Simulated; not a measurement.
**SiBr (doublet): correlated methods under varied settings**

What do other methods and options give for SiBr (doublet) at this geometry, and how long do they take?

The runs use an electronic-structure code, Gaussian basis; the settings change from run to run.

22 further runs of the same task are left out: 2 for a known fault of the program, 8 that didn't finish, 12 set aside as unsound or not needed.

## Step 1: What is computed

The geometry is a PBE0/def2-TZVPD stationary point (not a proven minimum) of the parent state, kept for this charge and spin. No spin-orbit coupling is included. The filled d shell of Br may be among the frozen orbitals whatever the setting's name suggests; the logs give the count.

2 atoms, charge 0, spin multiplicity 2.

Atoms are counted from 1 here; the program's logs count them from 0.

Bond lengths: Si1–Br2 2.426 Å.

## Step 2: CISD/def2-SVPD

Input file in.yaml:

```yaml
crystal:
  periodic: [false, false, false]
  atoms:
    - {symbol: Si, position_ang: [0.000000, 0.000000, 0.000000]}
    - {symbol: Br, position_ang: [0.000000, 0.000000, 2.426100]}
basis:
  gaussian: {orbitals: def2-SVPD}
magnetization: {spin_polarized: false, initial_magnetization: 1}
correlation: {active_space: {ras: {orbitals: [5, 1, 40], electrons: 11, max_holes: 2, max_particles: 2}, fixed_orbitals: true}}
output: {forces: true}
```

On the command line:

```
dft run in.yaml --threads 1 --pin off --events-out ev --progress --plain --max-ram 2393MiB
```

What it wrote:

```text
Functional definition: HF
  name "HF"
  cite "Fock, Z. Phys. 61, 126 (1930) doi:10.1007/BF01340294"
  parent pbe
  exchange = exact_x
  correlation = 0
623 factors; integrals over basis functions are off by at most 8.7e-4 eV
mean field evaluation 1: about -77848.8568 eV, gradient 1.2e1 eV
mean field evaluation 2: about -77848.8586 eV, gradient 1.2e1 eV
mean field evaluation 4: about -77849.6701 eV, gradient 1.3e0 eV
mean field evaluation 8: about -77849.6832 eV, gradient 4.3e-2 eV
mean field evaluation 16: about -77849.6830 eV, gradient 2.0e-1 eV
mean field -77849.68324945 eV, -2860.9230910069 hartree, gradient 1.3e-6 eV, S^2 0.750000; 2 other end points of the search recorded, 0 dependent functions left out
reference -77849.68324945 eV, -2860.9230910069 hartree; 25, 24 occupied and 40, 41 virtual orbitals, 623 factors
state -77855.09076295 eV, -2861.1218134624 hartree
the calculation of the forces begins
Total energy: -77855.09076295 eV, -2861.1218134624 hartree
Atom 0 at     0.000000     0.000000     0.000000 Å, force     0.000000     0.000000     1.464695 eV/Å
Atom 1 at     0.000000     0.000000     2.426100 Å, force    -0.000000    -0.000000    -1.464695 eV/Å
Dipole moment:    -0.000000    -0.000000    -0.462161 e Å
```

It took 8 s on 1 thread of Arm Neoverse V1, shared host.

From the report: 27,602 determinants.

## Step 3: MP2 on ROHF/STO-3G

Input file in.yaml:

```yaml
crystal:
  periodic: [false, false, false]
  atoms:
    - {symbol: Si, position_ang: [0.000000, 0.000000, 0.000000]}
    - {symbol: Br, position_ang: [0.000000, 0.000000, 2.426100]}
basis:
  gaussian: {orbitals: STO-3G, fitting: {mean_field: def2-universal-jkfit}}
magnetization: {spin_polarized: false, initial_magnetization: 1}
correlation: {method: mp2, electrons: outside_noble_gas}
accuracy: high
scf: {lower_state_search: light}
output: {forces: true}
```

Same command.

What it wrote:

```text
Functional definition: HF
  name "HF"
  cite "Fock, Z. Phys. 61, 126 (1930) doi:10.1007/BF01340294"
  parent pbe
  exchange = exact_x
  correlation = 0
394 factors; integrals over basis functions are off by at most 1.8e-2 eV
mean field evaluation 1: about -77013.4694 eV, gradient 9.9e0 eV
mean field evaluation 2: about -77014.2985 eV, gradient 2.1e0 eV
mean field evaluation 4: about -77014.3826 eV, gradient 1.4e-1 eV
mean field evaluation 8: about -77014.3829 eV, gradient 6.6e-2 eV
mean field -77014.38294466 eV, -2830.2263709926 hartree, gradient 1.9e-8 eV, S^2 0.750000; 2 other end points of the search recorded, 0 dependent functions left out
mean field evaluation 16: about -77014.3979 eV, gradient 1.5e-1 eV
mean field evaluation 32: about -77011.5537 eV, gradient 4.2e0 eV
19 core orbitals not correlated: weight in the atoms' cores, before any rotation towards them, 1.000 or more for the frozen orbitals, at most 0.000 for the correlated occupied ones
reference -77014.38294466 eV, -2830.2263709926 hartree; 6, 5 occupied and 2, 3 virtual orbitals, 394 factors
second order -0.62863843 eV of doubles, -0.00684783 eV of singles
the calculation of the forces begins
Total energy: -77015.01843092 eV, -2830.2497246817 hartree
Atom 0 at     0.000000     0.000000     0.000000 Å, force     0.000000     0.000000     2.700390 eV/Å
Atom 1 at     0.000000     0.000000     2.426100 Å, force    -0.000000    -0.000000    -2.700390 eV/Å
Dipole moment:     0.000000    -0.000000    -0.709270 e Å
```

Run time: 0.66 s. Hardware: 1 thread of Arm Neoverse V1, shared host.

## Step 4: CCSDT(Q) on UHF/def2-SVP

Input file in.yaml:

```yaml
crystal:
  periodic: [false, false, false]
  atoms:
    - {symbol: Si, position_ang: [0.000000, 0.000000, 0.000000]}
    - {symbol: Br, position_ang: [0.000000, 0.000000, 2.426100]}
basis:
  gaussian: {orbitals: def2-SVP}
magnetization: {spin_polarized: true, initial_magnetization: 1}
correlation: {method: ccsdt_q, electrons: outside_noble_gas}
scf: {lower_state_search: light}
```

Same command.

What it wrote:

```text
Functional definition: HF
  name "HF"
  cite "Fock, Z. Phys. 61, 126 (1930) doi:10.1007/BF01340294"
  parent pbe
  exchange = exact_x
  correlation = 0
723 factors; integrals over basis functions are off by at most 1.4e-7 eV
mean field evaluation 1: about -77848.8431 eV, gradient 8.8e0 eV
mean field evaluation 2: about -77848.8455 eV, gradient 8.8e0 eV
mean field evaluation 4: about -77849.6134 eV, gradient 1.3e0 eV
mean field evaluation 8: about -77849.6419 eV, gradient 1.3e-3 eV
mean field evaluation 16: about -77849.6353 eV, gradient 5.3e-1 eV
mean field evaluation 32: about -77848.3281 eV, gradient 5.4e0 eV
mean field evaluation 64: about -77849.6419 eV, gradient 1.3e-3 eV
mean field evaluation 96: about -77846.1776 eV, gradient 2.0e-2 eV
mean field evaluation 128: about -77844.7089 eV, gradient 1.7e-1 eV
mean field evaluation 160: about -77845.7768 eV, gradient 6.9e0 eV
mean field evaluation 192: about -77846.2238 eV, gradient 2.1e0 eV
mean field -77849.64186824 eV, -2860.9215702754 hartree, gradient 2.9e-6 eV, S^2 0.766023; 8 other end points of the search recorded, 0 dependent functions left out
determinant -77849.64186824 eV, -2860.9215702754 hartree, with singles and doubles -77855.13707108 eV, -2861.1235152548 hartree
determinant -77846.58225153 eV, -2860.8091314351 hartree, with singles and doubles -77852.30797095 eV, -2861.0195477426 hartree
determinant -77846.33864395 eV, -2860.8001790215 hartree, with singles and doubles -77851.66380840 eV, -2860.9958752057 hartree
determinant -77846.32761796 eV, -2860.7997738239 hartree, with singles and doubles -77851.73136217 eV, -2860.9983577608 hartree
determinant -77846.17762055 eV, -2860.7942615207 hartree, with singles and doubles -77851.06355614 eV, -2860.9738163421 hartree
19 core orbitals not correlated: weight in the atoms' cores, before any rotation towards them, 1.000 or more for the frozen orbitals, at most 0.000 for the correlated occupied ones
reference -77849.64186824 eV, -2860.9215702754 hartree; 6, 5 occupied and 25, 26 virtual orbitals, 723 factors
second order -4.77540952 eV of doubles, -0.00000000 eV of singles
cycle   1  -5.24443708 eV  change   -4.7e-1 eV  update   8.6e-2
cycle   2  -5.50454741 eV  change   -2.6e-1 eV  update   4.4e-2
cycle   3  -5.70135120 eV  change   -2.0e-1 eV  update   3.0e-2
cycle   4  -5.68608910 eV  change    1.5e-2 eV  update   9.3e-3
cycle   5  -5.68506765 eV  change    1.0e-3 eV  update   5.9e-3
cycle   6  -5.69056619 eV  change   -5.5e-3 eV  update   2.6e-3
cycle   7  -5.69045208 eV  change    1.1e-4 eV  update   1.4e-3
cycle   8  -5.68980714 eV  change    6.4e-4 eV  update   6.3e-4
cycle   9  -5.69007728 eV  change   -2.7e-4 eV  update   3.9e-4
cycle  10  -5.69011842 eV  change   -4.1e-5 eV  update   2.1e-4
cycle  11  -5.69018618 eV  change   -6.8e-5 eV  update   1.2e-4
cycle  12  -5.69021948 eV  change   -3.3e-5 eV  update   6.7e-5
cycle  13  -5.69019027 eV  change    2.9e-5 eV  update   2.7e-5
cycle  14  -5.69020404 eV  change   -1.4e-5 eV  update   1.5e-5
cycle  15  -5.69021501 eV  change   -1.1e-5 eV  update   7.0e-6
cycle  16  -5.69021925 eV  change   -4.2e-6 eV  update   3.8e-6
cycle  17  -5.69022002 eV  change   -7.8e-7 eV  update   2.0e-6
cycle  18  -5.69021884 eV  change    1.2e-6 eV  update   1.1e-6
cycle  19  -5.69021814 eV  change    7.1e-7 eV  update   5.3e-7
perturbative correction -0.01504027 eV, -0.0005527199 hartree
Total energy: -77855.34712665 eV, -2861.1312346548 hartree
```

Wall time 14 s (1 thread of Arm Neoverse V1, shared host).

From the report: ⟨S²⟩ of the determinant 0.766 (pure doublet: 0.75); correlation -5.7053 eV; T1 0.022; largest double amplitude 0.09.

## Step 5: CCSD on UHF/cc-pVTZ

Input file in.yaml:

```yaml
crystal:
  periodic: [false, false, false]
  atoms:
    - {symbol: Si, position_ang: [0.000000, 0.000000, 0.000000]}
    - {symbol: Br, position_ang: [0.000000, 0.000000, 2.426100]}
basis:
  gaussian: {orbitals: cc-pVTZ}
magnetization: {spin_polarized: true, initial_magnetization: 1}
correlation: {method: ccsd, electrons: outside_noble_gas}
output: {forces: true}
```

Launched as before.

What it wrote:

```text
Functional definition: HF
  name "HF"
  cite "Fock, Z. Phys. 61, 126 (1930) doi:10.1007/BF01340294"
  parent pbe
  exchange = exact_x
  correlation = 0
489 factors; integrals over basis functions are off by at most 6.4e-4 eV
mean field evaluation 1: about -77861.4983 eV, gradient 9.0e0 eV
mean field evaluation 2: about -77861.5002 eV, gradient 9.0e0 eV
mean field evaluation 4: about -77862.3523 eV, gradient 1.5e0 eV
mean field evaluation 8: about -77862.3938 eV, gradient 2.6e-3 eV
mean field evaluation 16: about -77862.3908 eV, gradient 2.0e-1 eV
mean field evaluation 32: about -77862.3899 eV, gradient 2.4e-1 eV
mean field evaluation 64: about -77859.0384 eV, gradient 8.6e-4 eV
mean field evaluation 96: about -77858.6451 eV, gradient 7.8e0 eV
mean field evaluation 128: about -77857.5281 eV, gradient 1.4e-2 eV
mean field evaluation 160: about -77859.0974 eV, gradient 2.9e-1 eV
mean field evaluation 192: about -77859.1110 eV, gradient 1.2e0 eV
mean field -77862.39384160 eV, -2861.3901966528 hartree, gradient 7.6e-6 eV, S^2 0.772771; 9 other end points of the search recorded, 0 dependent functions left out
determinant -77862.39384160 eV, -2861.3901966528 hartree, with singles and doubles -77869.47762523 eV, -2861.6505208995 hartree
determinant -77859.44554615 eV, -2861.2818487934 hartree, with singles and doubles -77866.82780764 eV, -2861.5531418994 hartree
determinant -77859.14826149 eV, -2861.2709237834 hartree, with singles and doubles -77865.99914299 eV, -2861.5226890350 hartree
determinant -77859.09981042 eV, -2861.2691432397 hartree, with singles and doubles -77865.90897432 eV, -2861.5193753975 hartree
determinant -77859.03836554 eV, -2861.2668851818 hartree, with singles and doubles -77865.47287937 eV, -2861.5033492036 hartree
19 core orbitals not correlated: weight in the atoms' cores, before any rotation towards them, 1.000 or more for the frozen orbitals, at most 0.000 for the correlated occupied ones
reference -77862.39384160 eV, -2861.3901966528 hartree; 6, 5 occupied and 52, 53 virtual orbitals, 489 factors
second order -6.27667358 eV of doubles, -0.00000000 eV of singles
cycle   1  -7.08388933 eV  change   -1.1e-4 eV  update   1.0e-3
cycle   2  -7.08410094 eV  change   -2.1e-4 eV  update   6.3e-4
cycle   3  -7.08389555 eV  change    2.1e-4 eV  update   3.3e-4
cycle   4  -7.08393381 eV  change   -3.8e-5 eV  update   7.3e-5
cycle   5  -7.08402240 eV  change   -8.9e-5 eV  update   2.3e-5
cycle   6  -7.08405720 eV  change   -3.5e-5 eV  update   7.8e-6
cycle   7  -7.08405533 eV  change    1.9e-6 eV  update   3.4e-6
cycle   8  -7.08405310 eV  change    2.2e-6 eV  update   1.6e-6
cycle   9  -7.08405292 eV  change    1.8e-7 eV  update   6.5e-7
cycle  10  -7.08405312 eV  change   -2.0e-7 eV  update   1.9e-7
the calculation of the forces begins
Total energy: -77869.47789472 eV, -2861.6505308032 hartree
Atom 0 at     0.000000     0.000000     0.000000 Å, force     0.000000    -0.000000     1.698873 eV/Å
Atom 1 at     0.000000     0.000000     2.426100 Å, force     0.000000     0.000000    -1.698873 eV/Å
Dipole moment:     0.000000    -0.000000    -0.430328 e Å
```

Run time: 16 s. Hardware: 1 thread of Arm Neoverse V1, shared host.

From the report: ⟨S²⟩ of the determinant 0.773 (pure doublet: 0.75); correlation -7.0841 eV; T1 0.021; largest double amplitude 0.07.

## Step 6: HF/6-31G

Input file in.yaml:

```yaml
crystal:
  periodic: [false, false, false]
  atoms:
    - {symbol: Si, position_ang: [0.000000, 0.000000, 0.000000]}
    - {symbol: Br, position_ang: [0.000000, 0.000000, 2.426100]}
basis:
  gaussian: {orbitals: 6-31G}
magnetization: {spin_polarized: false, initial_magnetization: 1}
hamiltonian: {xc: hf}
accuracy: high
scf: {lower_state_search: full}
output: {forces: true, orbitals: {seedname: orbitals}}
```

Same command.

What it wrote:

```text
Functional definition: HF
  name "HF"
  cite "Fock, Z. Phys. 61, 126 (1930) doi:10.1007/BF01340294"
  parent pbe
  exchange = exact_x
  correlation = 0
673 factors; integrals over basis functions are off by at most 4.4e-9 eV
mean field evaluation 1: about -77849.2060 eV, gradient 1.0e1 eV
mean field evaluation 2: about -77849.2118 eV, gradient 1.0e1 eV
mean field evaluation 4: about -77849.8683 eV, gradient 1.0e0 eV
mean field evaluation 8: about -77849.8766 eV, gradient 3.6e-4 eV
mean field evaluation 16: about -77849.7314 eV, gradient 6.5e0 eV
mean field evaluation 32: about -77846.9849 eV, gradient 2.9e-3 eV
mean field evaluation 64: about -77847.2288 eV, gradient 1.6e0 eV
mean field evaluation 96: about -77846.9849 eV, gradient 2.1e-3 eV
mean field -77849.87655437 eV, -2860.9301948316 hartree, gradient 7.2e-8 eV, S^2 0.750000; 6 other end points of the search recorded, 0 dependent functions left out
the calculation of the forces begins
reference -77849.87655437 eV, -2860.9301948316 hartree; 25, 24 occupied and 17, 18 virtual orbitals, 673 factors
Total energy: -77849.87655437 eV, -2860.9301948316 hartree
Atom 0 at     0.000000     0.000000     0.000000 Å, force    -0.000000     0.000000     0.300075 eV/Å
Atom 1 at     0.000000     0.000000     2.426100 Å, force     0.000000    -0.000000    -0.300075 eV/Å
Dipole moment:     0.000000    -0.000000    -0.744972 e Å
```

Run time: 2 s. Hardware: 1 thread of Arm Neoverse V1, shared host.

## Step 7: BCCD(T) on ROHF/6-31G

Input file in.yaml:

```yaml
crystal:
  periodic: [false, false, false]
  atoms:
    - {symbol: Si, position_ang: [0.000000, 0.000000, 0.000000]}
    - {symbol: Br, position_ang: [0.000000, 0.000000, 2.426100]}
basis:
  gaussian: {orbitals: 6-31G}
magnetization: {spin_polarized: false, initial_magnetization: 1}
correlation: {method: bccd_t, electrons: all}
scf: {lower_state_search: off}
```

Same command.

What it wrote:

```text
Functional definition: HF
  name "HF"
  cite "Fock, Z. Phys. 61, 126 (1930) doi:10.1007/BF01340294"
  parent pbe
  exchange = exact_x
  correlation = 0
these checks for a lower state are left out or cut short: stability, starts, cluster_reference, orbital_swaps, neighbouring_geometries, increment
404 factors; integrals over basis functions are off by at most 6.2e-4 eV
mean field evaluation 1: about -77849.2084 eV, gradient 1.0e1 eV
mean field evaluation 2: about -77849.2113 eV, gradient 1.0e1 eV
mean field evaluation 4: about -77849.8686 eV, gradient 1.0e0 eV
mean field evaluation 8: about -77849.8765 eV, gradient 3.5e-4 eV
mean field -77849.87650030 eV, -2860.9301928446 hartree, gradient 1.6e-6 eV, S^2 0.750000; 0 other end points of the search recorded, 0 dependent functions left out
reference -77849.87650030 eV, -2860.9301928446 hartree; 25, 24 occupied and 17, 18 virtual orbitals, 404 factors
second order -6.99321760 eV of doubles, -0.01061644 eV of singles
cycle   1  -6.74344266 eV  change    2.6e-1 eV  update   8.5e-2
cycle   2  -6.96075547 eV  change   -2.2e-1 eV  update   2.9e-2
cycle   3  -7.01195891 eV  change   -5.1e-2 eV  update   1.9e-2
cycle   4  -6.98616087 eV  change    2.6e-2 eV  update   4.6e-3
cycle   5  -6.99323243 eV  change   -7.1e-3 eV  update   2.3e-3
cycle   6  -6.99250854 eV  change    7.2e-4 eV  update   9.4e-4
cycle   7  -6.99154057 eV  change    9.7e-4 eV  update   3.3e-4
cycle   8  -6.99165560 eV  change   -1.2e-4 eV  update   1.3e-4
cycle   9  -6.99170597 eV  change   -5.0e-5 eV  update   5.3e-5
cycle  10  -6.99169387 eV  change    1.2e-5 eV  update   1.9e-5
perturbative correction -0.14757681 eV, -0.0054233476 hartree
Total energy: -77857.01577098 eV, -2861.1925562029 hartree
Checks for a lower state left out: stability, starts, cluster_reference, orbital_swaps, neighbouring_geometries, increment
```

Wall time 3.8 s (1 thread of Arm Neoverse V1, shared host).

From the report: correlation -7.1393 eV; largest double amplitude 0.08.

## Step 8: CCSDT on UHF/STO-3G

Input file in.yaml:

```yaml
crystal:
  periodic: [false, false, false]
  atoms:
    - {symbol: Si, position_ang: [0.000000, 0.000000, 0.000000]}
    - {symbol: Br, position_ang: [0.000000, 0.000000, 2.426100]}
basis:
  gaussian: {orbitals: STO-3G}
magnetization: {spin_polarized: true, initial_magnetization: 1}
correlation: {method: ccsdt, electrons: all}
accuracy: high
```

Same command.

What it wrote:

```text
Functional definition: HF
  name "HF"
  cite "Fock, Z. Phys. 61, 126 (1930) doi:10.1007/BF01340294"
  parent pbe
  exchange = exact_x
  correlation = 0
362 factors; integrals over basis functions are off by at most 6.5e-9 eV
mean field evaluation 1: about -77013.4407 eV, gradient 7.0e0 eV
mean field evaluation 2: about -77013.4757 eV, gradient 7.0e0 eV
mean field evaluation 4: about -77014.3883 eV, gradient 4.2e-1 eV
mean field evaluation 8: about -77014.3925 eV, gradient 6.9e-6 eV
mean field evaluation 16: about -77002.1517 eV, gradient 2.5e1 eV
mean field evaluation 32: about -77014.3925 eV, gradient 1.1e-5 eV
mean field evaluation 64: about -77009.7846 eV, gradient 1.3e-3 eV
mean field evaluation 96: about -77010.1300 eV, gradient 2.1e0 eV
mean field evaluation 128: about -77014.3925 eV, gradient 3.3e-4 eV
mean field -77014.39253183 eV, -2830.2267233146 hartree, gradient 7.7e-8 eV, S^2 0.753741; 6 other end points of the search recorded, 0 dependent functions left out
determinant -77014.39253183 eV, -2830.2267233146 hartree, with singles and doubles -77015.37155323 eV, -2830.2627016874 hartree
determinant -77009.77859165 eV, -2830.0571641405 hartree, with singles and doubles -77010.21948515 eV, -2830.0733666775 hartree
reference -77014.39253183 eV, -2830.2267233146 hartree; 25, 24 occupied and 2, 3 virtual orbitals, 362 factors
second order -0.68708058 eV of doubles, -0.00000000 eV of singles
cycle   1  -0.83948899 eV  change   -1.5e-1 eV  update   6.6e-2
cycle   2  -0.94985880 eV  change   -1.1e-1 eV  update   3.2e-2
cycle   3  -1.01882130 eV  change   -6.9e-2 eV  update   2.2e-2
cycle   4  -1.02256046 eV  change   -3.7e-3 eV  update   5.9e-3
cycle   5  -1.02455644 eV  change   -2.0e-3 eV  update   3.9e-3
cycle   6  -1.02533131 eV  change   -7.7e-4 eV  update   1.6e-3
cycle   7  -1.02499507 eV  change    3.4e-4 eV  update   8.3e-4
cycle   8  -1.02488909 eV  change    1.1e-4 eV  update   4.8e-4
cycle   9  -1.02522901 eV  change   -3.4e-4 eV  update   2.3e-4
cycle  10  -1.02524924 eV  change   -2.0e-5 eV  update   1.1e-4
cycle  11  -1.02523098 eV  change    1.8e-5 eV  update   5.3e-5
cycle  12  -1.02524032 eV  change   -9.3e-6 eV  update   2.7e-5
cycle  13  -1.02523610 eV  change    4.2e-6 eV  update   1.3e-5
cycle  14  -1.02524045 eV  change   -4.4e-6 eV  update   6.1e-6
cycle  15  -1.02524368 eV  change   -3.2e-6 eV  update   3.2e-6
cycle  16  -1.02524301 eV  change    6.7e-7 eV  update   1.4e-6
cycle  17  -1.02524226 eV  change    7.5e-7 eV  update   7.1e-7
cycle  18  -1.02524196 eV  change    3.0e-7 eV  update   2.8e-7
cycle  19  -1.02524196 eV  change   -8.1e-9 eV  update   1.6e-7
cycle  20  -1.02524194 eV  change    2.7e-8 eV  update   8.7e-8
cycle  21  -1.02524198 eV  change   -4.5e-8 eV  update   4.0e-8
cycle  22  -1.02524199 eV  change   -9.8e-9 eV  update   2.1e-8
cycle  23  -1.02524187 eV  change    1.3e-7 eV  update   4.6e-8
cycle  24  -1.02524183 eV  change    3.9e-8 eV  update   2.0e-8
cycle  25  -1.02524182 eV  change    1.3e-8 eV  update   1.1e-8
cycle  26  -1.02524182 eV  change   2.8e-10 eV  update   6.1e-9
Total energy: -77015.41777364 eV, -2830.2644002563 hartree
```

Wall time 15 s (1 thread of Arm Neoverse V1, shared host); peak memory 0.31 GiB.

From the report: ⟨S²⟩ of the determinant 0.754 (pure doublet: 0.75); correlation -1.0252 eV; T1 0.007; largest double amplitude 0.11.

(Continued in part 2 of 2.)
